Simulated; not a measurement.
# ClFGe2H2O: inputs that go wrong

3 inputs were typed for ClFGe2H2O. Each is run as it stands; the log then has to tell whether the result can be used.

The runs use an electronic-structure code, Gaussian basis; the settings change from run to run.

## (1) The relaxed structure

The structure was relaxed beforehand with PBE0-D4 in a triple-zeta def2 set.

SMILES `[F][Ge@H]1[O][Ge@H]1[Cl]`, 7 atoms, charge 0, spin multiplicity 1.

Atoms are counted from 1 here; the program's logs count them from 0.

Bond lengths: F1–Ge2 1.730 Å, Ge2–O3 1.813 Å, Ge2–Ge4 2.314 Å, Ge2–H6 1.532 Å, O3–Ge4 1.824 Å, Ge4–Cl5 2.135 Å, Ge4–H7 1.532 Å. Angles: F1–Ge2–O3 111.0°, F1–Ge2–Ge4 118.5°, F1–Ge2–H6 105.9°, O3–Ge2–Ge4 50.7°, O3–Ge2–H6 116.2°, Ge4–Ge2–H6 135.5°, Ge2–O3–Ge4 79.0°, Ge2–Ge4–O3 50.3°, Ge2–Ge4–Cl5 120.4°, Ge2–Ge4–H7 131.5°, O3–Ge4–Cl5 112.6°, O3–Ge4–H7 114.5°, Cl5–Ge4–H7 108.0°.

## (2) Try 1

File in.yaml:

```yaml
crystal:
  periodic: [false, false, false]
  atoms:
    - {symbol: F, position_ang: [-2.273089, -0.058384, 0.751747]}
    - {symbol: Ge, position_ang: [-0.458558, -0.193968, 1.083954]}
    - {symbol: O, position_ang: [0.538208, -1.254220, 0.188855]}
    - {symbol: Ge, position_ang: [0.897135, 0.241123, -0.852199]}
    - {symbol: Cl, position_ang: [0.034115, 0.696806, -2.688737]}
    - {symbol: H, position_ang: [-0.329464, -0.000698, 2.606779]}
    - {symbol: H, position_ang: [2.631132, 0.517201, -1.006422]}
basis:
  gaussian: {orbitals: cc-pVDZ}
magnetization: {spin_polarized: true, initial_magnetization: 0}
hamiltonian: {xc: {name: PBE}}
outputs: {forces: true}
output: {forces: true}
```

On the command line:

```bash
$ dft run in.yaml --threads 4 --pin off --events-out ev --progress --plain --max-ram 10444MiB
```

Output:

```text
Error: YAML parse error: error: line 15 column 1: unknown field `outputs`, expected one of crystal, accuracy, basis, kpoints, hamiltonian, magnetization, projection, total_charge, correlation, batch, efield, external_charges, scf, relax, neb, saddle, md, ramp, phonons, dielectric, real_time, elastic, magnetic_configurations, gw, evaluate, workflow, output, checkpoint, execution
  --> <input>:15:1
   |
13 | magnetization: {spin_polarized: true, initial_magnetization: 0}
14 | hamiltonian: {xc: {name: PBE}}
15 | outputs: {forces: true}
   | ^ unknown field `outputs`, expected one of crystal, accuracy, basis, kpoints, hamiltonian, magnetization, projection, total_charge, correlation, batch, efield, external_charges, scf, relax, neb, saddle, md, ramp, phonons, dielectric, real_time, elastic, magnetic_configurations, gw, evaluate, workflow, output, checkpoint, execution
16 | output: {forces: true}
   |
```

Run time: 0.05 s. Hardware: 4 threads of Intel Xeon 6975P-C, shared host.

Diagnosis: The program refused the input. The input holds a key that doesn't belong there. Its coordinates are also moved off the relaxed structure (shortest distance 1.54 Å, against 1.53 Å), and have to be restored too. 

## (3) Try 2

File in.yaml:

```yaml
crystal:
  periodic: [false, false, false]
  atoms:
    - {symbol: F, position_ang: [-2.347370, -0.116388, 0.716769]}
    - {symbol: Ge, position_ang: [-0.594256, 0.062058, 0.999253]}
    - {symbol: O, position_ang: [0.330746, -1.254596, 0.101867]}
    - {symbol: Ge, position_ang: [0.818993, 0.262446, -0.798303]}
    - {symbol: Cl, position_ang: [0.056116, 0.370777, -2.761971]}
    - {symbol: H, position_ang: [-0.435126, -0.010763, 2.559502]}
    - {symbol: H, position_ang: [2.372749, 0.471933, -0.931579]}
basis:
  gaussian: {orbitals: x2c-TZVPPall, fitting: {mean_field: cc-pVTZ-jkfit}}
magnetization: {spin_polarized: true, initial_magnetization: 1}
hamiltonian: {xc: {name: HF}}
accuracy: high
```

Same command.

Output:

```text
Error: a molecule whose nuclei and cores have a total charge of 100 cannot have a net charge of 0 together with 1 unpaired electrons
```

Run time: 0.05 s. Hardware: 4 threads of Intel Xeon 6975P-C, shared host.

**Diagnosis.** Refused before any calculation. The number of unpaired electrons doesn't fit the electron count. Its coordinates are also moved off the relaxed structure (shortest distance 1.57 Å, against 1.53 Å), and have to be restored too. Cure: make charge and initial_magnetization agree: an even electron count takes an even number of unpaired electrons.

## (4) Try 3

File in.yaml:

```yaml
crystal:
  periodic: [false, false, false]
  atoms:
    - {symbol: F, position_ang: [-2.128923, -0.072247, 0.671037]}
    - {symbol: Ge, position_ang: [-0.564848, 0.043763, 0.939755]}
    - {symbol: O, position_ang: [0.275689, -1.122769, 0.094582]}
    - {symbol: Ge, position_ang: [0.739332, 0.263935, -0.728886]}
    - {symbol: Cl, position_ang: [0.014051, 0.336335, -2.552728]}
    - {symbol: H, position_ang: [-0.411735, 0.029417, 2.340398]}
    - {symbol: H, position_ang: [2.132829, 0.459006, -0.806204]}
basis:
  gaussian: {orbitals: ANO-RCC-VTZP, final_grid: {core_spheres: 1, valence_spheres: 1, degree: 5}}
hamiltonian: {xc: {name: wB97M-V}}
```

The command is unchanged.

Output:

```text
Functional definition: wB97M-V
  name "wB97M-V"
  cite "Mardirossian & Head-Gordon, J. Chem. Phys. 144, 214110 (2016) doi:10.1063/1.4952647"
  cite "Becke, J. Chem. Phys. 107, 8554 (1997) doi:10.1063/1.475007"
  cite "Vydrov & Van Voorhis, J. Chem. Phys. 133, 244103 (2010) doi:10.1063/1.3521275"
  # Of w^i u^j: cxij and so on, Table III.
  parameter omega = 0.3/bohr
  parameter cx = 0.15
  parameter cx01 = 1.007
  parameter cx10 = 0.259
  parameter css00 = 0.443
  parameter css04 = -1.437
  parameter css10 = -4.535
  parameter css20 = -3.390
  parameter css43 = 4.278
  parameter cos00 = 1.000
  parameter cos10 = 1.358
  parameter cos20 = 2.924
  parameter cos21 = -8.812
  parameter cos60 = -1.390
  parameter cos61 = 9.142
  parameter b = 6.0
  parameter c = 0.01
  gx(w, u) = 1 - cx + cx01*u + cx10*w
  gss(w, u) = css00 + css04*u^4 + css10*w + css20*w^2 + css43*w^4*u^3
  gos(w, u) = cos00 + cos10*w + (cos20 + cos21*u)*w^2 + (cos60 + cos61*u)*w^6
  exchange = spin_sum(e_x_unif_sr(omega)*gx(b97_w, b97_u_x)) + cx*exact_x_sr(omega) + exact_x_lr(omega)
  correlation = spin_sum(e_c_pw_mod_same_spin*gss(b97_w, b97_u_same))
      + integral(e_c_pw_mod_opposite_spin*gos(b97_w_opposite, b97_u_opposite)) + vv10(b, c)
1817 factors; their error is unknown
347 factors; integrals over basis functions are off by at most 1.5e-5 eV
mean field evaluation 1: about -131569.2813 eV, gradient 6.7e1 eV
mean field evaluation 2: about -131562.5585 eV, gradient 9.6e1 eV
mean field evaluation 4: about -131576.2233 eV, gradient 4.5e0 eV
mean field evaluation 8: about -131638.2228 eV, gradient 1.6e2 eV
mean field evaluation 16: about -131653.4729 eV, gradient 5.5e-2 eV
mean field -131653.47294595 eV, -4838.1758928347 hartree, gradient 7.5e-5 eV, S^2 0.000000; 0 other end points of the search recorded, 0 dependent functions left out
reference -131653.47300925 eV, -4838.1758951610 hartree; 50, 50 occupied and 158, 158 virtual orbitals, 1817 factors
Total energy: -131653.47300925 eV, -4838.1758951610 hartree
Relativity: scalar
```

It took 13 s on 4 threads of Intel Xeon 6975P-C, shared host; peak memory 1.2 GiB.

Diagnosis: It ended without an error, which proves nothing about the input. The integration grid is far too coarse. Its coordinates are also moved off the relaxed structure (shortest distance 1.41 Å, against 1.53 Å), and have to be restored too. Its energy carries the error of the grid. Cure: drop final_grid and take the default grid.

## (5) Summary

| try | level | ended | cause | time |
| --- | --- | --- | --- | --- |
| 1 | PBE/cc-pVDZ | refused | the input holds a key that doesn't belong there | 0.05 s |
| 2 | HF/x2c-TZVPPall | refused | the number of unpaired electrons doesn't fit the electron count | 0.05 s |
| 3 | wB97M-V/ANO-RCC-VTZP | converged | the integration grid is far too coarse | 13 s |

2 refused, 1 converged. A refusal costs next to no computing time. The dangerous case is the input that converges on a wrong geometry, charge, spin, basis or grid: often only a look at the input shows it.
